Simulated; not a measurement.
# SiGe₂+ (quartet): trial inputs and their diagnosis

2 inputs are run for SiGe₂+ (quartet) as typed; the log has to tell whether the result can be used and what must change.

Method: the settings change from run to run; program: unnamed code, Gaussian basis.

30 further runs of the same task are left out: 14 that didn't finish, 16 set aside as unsound or not needed. Runs told in other sessions of the task aren't counted.

### Step 1. The system

The geometry is a PBE0/def2-TZVP stationary point (not a proven minimum) of the parent state, kept for this charge and spin. No spin-orbit coupling is included. The filled d shell of Ge may be among the frozen orbitals whatever the setting's name suggests.

3 atoms, charge 1, spin multiplicity 4.

Atoms are counted from 1 here; the program's logs count them from 0.

Bond lengths: Ge1–Ge2 2.453 Å, Ge1–Si3 2.352 Å, Ge2–Si3 2.352 Å. Angles: Ge2–Ge1–Si3 58.6°, Ge1–Ge2–Si3 58.6°, Ge1–Si3–Ge2 62.9°.

### Step 2. Input 1

Contents of in.yaml:

```yaml
crystal:
  periodic: [false, false, false]
  atoms:
    - {symbol: Ge, position_ang: [0.000000, 0.325086, 1.226603]}
    - {symbol: Ge, position_ang: [0.000000, 0.325086, -1.226603]}
    - {symbol: Si, position_ang: [0.000000, -1.681598, 0.000000]}
basis:
  gaussian: {orbitals: cc-pVDZ, point_charges: [{charge: -0.50, position_ang: [4.331, 0.325, 0.948]}]}
total_charge: 1
magnetization: {spin_polarized: false, initial_magnetization: 3}
correlation: {method: sc_nevpt2, electrons: valence}
scf: {lower_state_search: light}
```

Run with:

```bash
dft run in.yaml --threads 1 --pin off --events-out ev --progress --plain --max-ram 2393MiB
```

The program printed:

```text
Error: this correlation method needs an active space: name one as the reference
```

Run time: 0.03 s. Hardware: 1 thread of Arm Neoverse V2, shared host.

Diagnosis: The run was refused. This method needs an active space and has none. To mend it, add an active_space block.

### Step 3. Input 2

Contents of in.yaml:

```yaml
crystal:
  periodic: [false, false, false]
  atoms:
    - {symbol: Ge, position_ang: [0.000000, 0.325086, 1.226603]}
    - {symbol: Ge, position_ang: [0.000000, 0.325086, -1.226603]}
    - {symbol: Si, position_ang: [0.000000, -1.681598, 0.000000]}
basis:
  gaussian: {orbitals: cc-pVDZ}
total_charge: 1
magnetization: {spin_polarized: false, initial_magnetization: 3}
correlation: {active_space: {window: {electrons: 9, orbitals: 2}}}
```

Same command.

The program printed:

```text
Functional definition: HF
  name "HF"
  cite "Fock, Z. Phys. 61, 126 (1930) doi:10.1007/BF01340294"
  parent pbe
  exchange = exact_x
  correlation = 0
843 factors; integrals over basis functions are off by at most 7.9e-4 eV
mean field evaluation 1: about -120798.3416 eV, gradient 8.5e0 eV
mean field evaluation 2: about -120798.4513 eV, gradient 8.4e0 eV
mean field evaluation 4: about -120798.8742 eV, gradient 1.3e0 eV
mean field evaluation 8: about -120798.8911 eV, gradient 6.6e-2 eV
mean field evaluation 16: about -120798.3161 eV, gradient 5.2e0 eV
mean field evaluation 32: about -120797.9894 eV, gradient 1.3e-6 eV
mean field evaluation 64: about -120798.6313 eV, gradient 3.2e-1 eV
mean field evaluation 96: about -120798.1288 eV, gradient 4.2e0 eV
mean field evaluation 128: about -120798.8002 eV, gradient 2.6e0 eV
mean field -120798.89140688 eV, -4439.2773787734 hartree, gradient 2.3e-6 eV, S^2 3.750000; 15 other end points of the search recorded, 0 dependent functions left out
reference -120798.89140688 eV, -4439.2773787734 hartree; 40, 37 occupied and 32, 35 virtual orbitals, 843 factors
Error: 9 electrons in 2 orbitals form no window around the highest filled level of the reference
```

Wall time 13 s (1 thread of Arm Neoverse V2, shared host).

What is wrong: The run stopped with an error. The active window can't be built from these electrons and orbitals. To mend it, choose counts that fit the spin, the electrons and the basis.

### Step 4. How the runs ended

```
input                level                ended                                                               cause    time
    1  'sc_nevpt2'/cc-pVDZ              refused                      this method needs an active space and has none  0.03 s
    2  CASSCF(9,2)/cc-pVDZ  stopped by an error  the active window can't be built from these electrons and orbitals    13 s
```

1 refused, 1 stopped by an error.
